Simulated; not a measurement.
**Al₂Ru: a line through an energy map**

One line of a two-coordinate grid on Al2Ru (I4/mmm, No. 139; 9 atoms in the cell): slide along a2 is varied, at slide along a1 = 0.000.

Method: DFT PBEsol, scalar-relativistic, plane waves, PAW.

2 further runs of the same task are left out: 2 set aside as unsound or not needed.

### 1 The system as given

Symmetry: I4/mmm, No. 139, tetragonal system. The conventional cell has a = 3.121 Å, b = 3.121 Å, c = 8.422 Å, α = 90.00°, β = 90.00°, γ = 90.00°. Around Al (site symmetry 4mm) lie 5 Ru at 2.58 to 2.87 Å and 5 Al at 2.68 to 2.69 Å. Around Ru (site symmetry 4/mmm) lie 10 Al at 2.58 to 2.87 Å.

Coordinates:

```xyz
3
Lattice="-1.5606 1.5606 4.2110 1.5606 -1.5606 4.2110 1.5606 1.5606 -4.2110" Properties=species:S:1:pos:R:3 pbc="T T T"
Al    0.0000    0.0000    5.5508
Al    0.0000    0.0000    2.8713
Ru    0.0000    0.0000    0.0000
```

It goes back to an entry of the Materials Project, which need not be the stable form.

It is the result of an earlier relaxation at this level (volume 13.68 Å³/atom; gap on the mesh: none (metal)).

### 2 The scan

Gamma surface: rigid slide across a plane, one fault a cell; the plane is (0 0 1) of the conventional cell, and the faces at the cut hold Al and Al.

First coordinate, slide along a1: 12 values from 0.000 to 0.917, periodic. Second coordinate, slide along a2: 12 values from 0.000 to 0.917, periodic.

Nothing else is relaxed (rigid halves, spacing across the cut fixed). Energies count from the perfect crystal. Points are written as (first, second).

The two vectors of the plane (Å): (-3.121, 0.000, 0.000); (0.000, -3.121, 0.000).

### 3 The run at (0/12, 1/12) of the map's two axes

File input.yaml:

```yaml
crystal:
  lattice:
    - [-3.1212739069, 0.0, 0.0]
    - [0.0, -3.1212739069, 0.0]
    - [1.5606369534, 1.3005307945, 12.6331196183]
  atoms:
    - { symbol: Al, position: [0.8863601702, 0.8358584751, 0.6060203403] }
    - { symbol: Al, position: [0.2196935035, 0.1969695862, 0.272687007] }
    - { symbol: Al, position: [0.5530268368, 0.474747364, 0.9393536737] }
    - { symbol: Al, position: [0.7803064965, 0.7474804138, 0.393912993] }
    - { symbol: Al, position: [0.1136398298, 0.1085915249, 0.0605796597] }
    - { symbol: Al, position: [0.4469731632, 0.3863693026, 0.7272463263] }
    - { symbol: Ru, position: [0.6666666667, 0.6527805556, 0.1666333333] }
    - { symbol: Ru, position: [0.0, -0.0694416667, 0.8333] }
    - { symbol: Ru, position: [0.3333333333, 0.2916694444, 0.4999666667] }
basis:
  ecutwfc: 420
kpoints:
  mp_grid: { grid: [12, 12, 3] }
hamiltonian:
  xc: pbesol
  pseudopotentials: { kind: paw, paw: { folder: soft_1 } }
scf:
  occupations: { method: gaussian, width: 0.15 }
output:
  forces: true
  stress: true
  eigenvalues: true
```

Run with:

```console
$ dft run input.yaml --threads 4 --pin off --max-ram 8192MiB --backend cpu --events-out ev --progress --plain --runs-dir out
```

The log of the run, cut to the lines that bear on the results:

```text
Warning: <dir> the record states the generating functional pbe (its physics header spells it `PBE`), which answers neither for hamiltonian.xc's functional nor for the pbesol family's — results may be inconsistent (PPs are generated against a specific XC)
[...]
Warning: crystal.symmetry: narrowed to the stabiliser of the k-point mesh — unitary ops 4 → 2; excluded 2 operations that carry a point of the 12×12×3 mesh (shift [0, 0, 0]) off the mesh (the run samples exactly the mesh kpoints.mp_grid names, as under crystal.symmetry.detect: false, and [...]
Warning: RAYON_NUM_THREADS=4 ignored (pool sized by the plan → 4); use --threads N
[...]
Pseudopotentials: kind: paw
Pseudopotential: Al, paw, valence charge 3, recommended cutoff 420 eV (normal), <dir>
Pseudopotential: Ru, paw, valence charge 16, recommended cutoff 420 eV (normal), <dir>
Functional definition: PBEsol
[...]
Crystal: 9 atoms, lattice volume = 123.076 Å³
Basis set: ecut = 420 eV, 2433 PW (Γ), exchange–correlation on 48×48×180 points (8 copies of the dense FFT grid, shifted against one another)
Bands: 42, of which v1, the nominal top of the filled ones, is band 33 counted from 1 (32 counted from 0)
Symmetry: 2 space group operations
k-points: 218 of 432
[...]
SCF iter   1: F=—  HF=-20607.964585 eV  |F-HF|=—  |Δ(HF+E_count)|=         —  Δρ=1.26e-1  dr2=2.63e1  ethr=3.10e-3  ⟨swp⟩=7.4  Hψ=38150  notcnv=0
[...]
SCF iter   8: F=-20602.695830 eV  HF=-20602.695830 eV  |F-HF|=8.05e-9  |Δ(HF+E_count)|=   6.99e-9  Δρ=2.96e-6  dr2=1.10e-8  ethr=1.52e-10  ⟨swp⟩=11.2  Hψ=37768  notcnv=0
[...]
SCF converged after 8 iterations
Free energy (F): -20602.695830 eV
[...]
E sigma→0 (E₀):  -20602.690795 eV
Entropy (-TS):   -0.010070 eV (-1.119 meV/atom)
Fermi energy:    13.965538 eV
[...]
--- Forces (eV/Å), atoms counted from 1 ---
  atom   1  Al     0.00085942     0.01387084     0.00244719
  atom   2  Al     0.00077117     0.01917348    -0.01294691
  atom   3  Al     0.00083863    -0.91649599    -0.29356496
  atom   4  Al    -0.00085942    -0.01387084    -0.00244719
  atom   5  Al    -0.00083863     0.91649599     0.29356496
  atom   6  Al    -0.00077117    -0.01917348     0.01294691
  atom   7  Ru    -0.00009515     0.34745586     0.04211096
  atom   8  Ru     0.00009515    -0.34745586    -0.04211096
[...]
--- Stress (GPa, compression-positive) ---
        0.537733      -0.015498      -0.011346
       -0.015498      -0.108396       3.493393
       -0.011346       3.493393       0.632249
  P = ⅓ Tr σ = 0.3539 GPa (3.539 kbar)
--- Band table (eV; the first three rows and the last of 218) ---
[...]
```

Wall time 14 s (4 threads of Arm Neoverse V2, shared host); peak memory 0.99 GiB.

On the map this point reads 17 meV/Å².

### 4 Variant: symmetry.detect false

input.yaml, as its differences from that of step 3:

```diff
@@ -15,2 +15,3 @@
     - { symbol: Ru, position: [0.3333333333, 0.2916694444, 0.4999666667] }
+  symmetry: { detect: false }
 basis:
@@ -26,3 +27,3 @@
   forces: true
+  eigenvalues: true
   stress: true
-  eigenvalues: true
```

Run with:

```console
$ dft run input.yaml --threads 4 --pin off --max-ram 8192MiB --backend cpu --events-out ev --progress --plain --runs-dir out
```

The log of the run, cut to the lines that bear on the results:

```text
Warning: <dir> the record states the generating functional pbe (its physics header spells it `PBE`), which answers neither for hamiltonian.xc's functional nor for the pbesol family's — results may be inconsistent (PPs are generated against a specific XC)
[...]
Warning: RAYON_NUM_THREADS=4 ignored (pool sized by the plan → 4); use --threads N
[...]
[... 4 set-up lines as earlier in the session ...]
[...]
Crystal: 9 atoms, lattice volume = 123.076 Å³
Basis set: ecut = 420 eV, 2433 PW (Γ), exchange–correlation on 48×48×180 points (8 copies of the dense FFT grid, shifted against one another)
Bands: 42, of which v1, the nominal top of the filled ones, is band 33 counted from 1 (32 counted from 0)
Symmetry: 1 space group operations
k-points: 218 of 432 (time reversal used)
[...]
SCF iter   1: F=—  HF=-20607.964561 eV  |F-HF|=—  |Δ(HF+E_count)|=         —  Δρ=1.26e-1  dr2=2.63e1  ethr=3.10e-3  ⟨swp⟩=7.4  Hψ=38113  notcnv=0
[...]
SCF iter   8: F=-20602.695830 eV  HF=-20602.695830 eV  |F-HF|=7.98e-9  |Δ(HF+E_count)|=   7.35e-9  Δρ=2.95e-6  dr2=1.09e-8  ethr=1.52e-10  ⟨swp⟩=11.2  Hψ=37534  notcnv=0
[...]
SCF converged after 8 iterations
Free energy (F): -20602.695830 eV
[...]
E sigma→0 (E₀):  -20602.690795 eV
Entropy (-TS):   -0.010070 eV (-1.119 meV/atom)
Fermi energy:    13.965538 eV
[...]
--- Forces (eV/Å), atoms counted from 1 ---
  atom   1  Al     0.00085944     0.01387084     0.00244717
  atom   2  Al     0.00077116     0.01917346    -0.01294692
  atom   3  Al     0.00083867    -0.91649597    -0.29356515
  atom   4  Al    -0.00085942    -0.01387083    -0.00244721
  atom   5  Al    -0.00083867     0.91649597     0.29356508
  atom   6  Al    -0.00077116    -0.01917346     0.01294703
  atom   7  Ru    -0.00009513     0.34745588     0.04211093
  atom   8  Ru     0.00009518    -0.34745584    -0.04211097
[...]
--- Stress (GPa, compression-positive) ---
        0.537733      -0.015498      -0.011346
       -0.015498      -0.108396       3.493393
       -0.011346       3.493393       0.632249
  P = ⅓ Tr σ = 0.3539 GPa (3.539 kbar)
--- Band table (eV; the first three rows and the last of 218) ---
[...]
```

It took 23 s on 4 threads of Arm Neoverse V2, shared host; peak memory 0.98 GiB.

| run | ending | energy change | pressure (GPa) | gap (eV) | force (eV/Å) | cycles | time |
| --- | --- | --- | --- | --- | --- | --- | --- |
| step 3 | converged | 0 | 0.4 | 0.00 | 0.96 | 8 | 14 s |
| variant | converged | 0.0 meV/atom | 0.4 | 0.00 | 0.96 | 8 | 23 s |

Energy and cycle count are those of the reference, so the change (use of symmetry) left the result and the number of cycles as they were. Cost: 23 s against 14 s.

### 5 The run at (0/12, 2/12) of the map's two axes

File input.yaml:

```yaml
crystal:
  lattice:
    - [-3.1212739069, 0.0, 0.0]
    - [0.0, -3.1212739069, 0.0]
    - [1.5606369534, 1.0404246356, 12.6331196183]
  atoms:
    - { symbol: Al, position: [0.8863601702, 0.7853567801, 0.6060203403] }
    - { symbol: Al, position: [0.2196935035, 0.174245669, 0.272687007] }
    - { symbol: Al, position: [0.5530268368, 0.3964678912, 0.9393536737] }
    - { symbol: Al, position: [0.7803064965, 0.714654331, 0.393912993] }
    - { symbol: Al, position: [0.1136398298, 0.1035432199, 0.0605796597] }
    - { symbol: Al, position: [0.4469731632, 0.3257654421, 0.7272463263] }
    - { symbol: Ru, position: [0.6666666667, 0.6388944444, 0.1666333333] }
    - { symbol: Ru, position: [0.0, -0.1388833333, 0.8333] }
    - { symbol: Ru, position: [0.3333333333, 0.2500055556, 0.4999666667] }
basis:
  ecutwfc: 420
kpoints:
  mp_grid: { grid: [12, 12, 3] }
hamiltonian:
  xc: pbesol
  pseudopotentials: { kind: paw, paw: { folder: soft_1 } }
scf:
  occupations: { method: gaussian, width: 0.15 }
output:
  forces: true
  stress: true
  eigenvalues: true
```

Run with:

```console
$ dft run input.yaml --threads 4 --pin off --max-ram 8192MiB --backend cpu --events-out ev --progress --plain --runs-dir out
```

The log of the run, cut to the lines that bear on the results:

```text
Warning: <dir> the record states the generating functional pbe (its physics header spells it `PBE`), which answers neither for hamiltonian.xc's functional nor for the pbesol family's — results may be inconsistent (PPs are generated against a specific XC)
[...]
Warning: crystal.symmetry: narrowed to the stabiliser of the k-point mesh — unitary ops 4 → 2; excluded 2 operations that carry a point of the 12×12×3 mesh (shift [0, 0, 0]) off the mesh (the run samples exactly the mesh kpoints.mp_grid names, as under crystal.symmetry.detect: false, and [...]
Warning: RAYON_NUM_THREADS=4 ignored (pool sized by the plan → 4); use --threads N
[...]
[... 4 set-up lines as earlier in the session ...]
[...]
Crystal: 9 atoms, lattice volume = 123.076 Å³
Basis set: ecut = 420 eV, 2441 PW (Γ), exchange–correlation on 48×48×180 points (8 copies of the dense FFT grid, shifted against one another)
Bands: 42, of which v1, the nominal top of the filled ones, is band 33 counted from 1 (32 counted from 0)
[... 1 set-up line as earlier in the session ...]
k-points: 218 of 432
[...]
SCF iter   1: F=—  HF=-20607.498951 eV  |F-HF|=—  |Δ(HF+E_count)|=         —  Δρ=1.26e-1  dr2=2.65e1  ethr=3.10e-3  ⟨swp⟩=7.3  Hψ=38306  notcnv=0
[...]
SCF iter  10: F=-20602.229040 eV  HF=-20602.229040 eV  |F-HF|=5.97e-10  |Δ(HF+E_count)|=   1.00e-8  Δρ=9.48e-7  dr2=1.16e-9  ethr=1.52e-10  ⟨swp⟩=10.5  Hψ=33386  notcnv=0
[...]
SCF converged after 10 iterations
Free energy (F): -20602.229040 eV
[...]
E sigma→0 (E₀):  -20602.222829 eV
Entropy (-TS):   -0.012423 eV (-1.380 meV/atom)
Fermi energy:    13.980793 eV
[...]
--- Forces (eV/Å), atoms counted from 1 ---
  atom   1  Al     0.00080471     0.02480055     0.01103672
  atom   2  Al     0.00070646     0.03396855    -0.04605845
  atom   3  Al     0.00082129    -1.65857178    -1.12460243
  atom   4  Al    -0.00080471    -0.02480055    -0.01103672
  atom   5  Al    -0.00082129     1.65857178     1.12460243
  atom   6  Al    -0.00070646    -0.03396855     0.04605845
  atom   7  Ru    -0.00046913     0.63206436     0.15484799
  atom   8  Ru     0.00046913    -0.63206436    -0.15484799
[...]
--- Stress (GPa, compression-positive) ---
        2.049552      -0.017608      -0.013365
       -0.017608      -0.488833       6.328409
       -0.013365       6.328409       2.444918
  P = ⅓ Tr σ = 1.3352 GPa (13.352 kbar)
--- Band table (eV; the first three rows and the last of 218) ---
[...]
```

Wall time 15 s (4 threads of Arm Neoverse V2, shared host); peak memory 0.99 GiB.

That is 65 meV/Å² from the zero.

(Continued in part 2 of 2.)
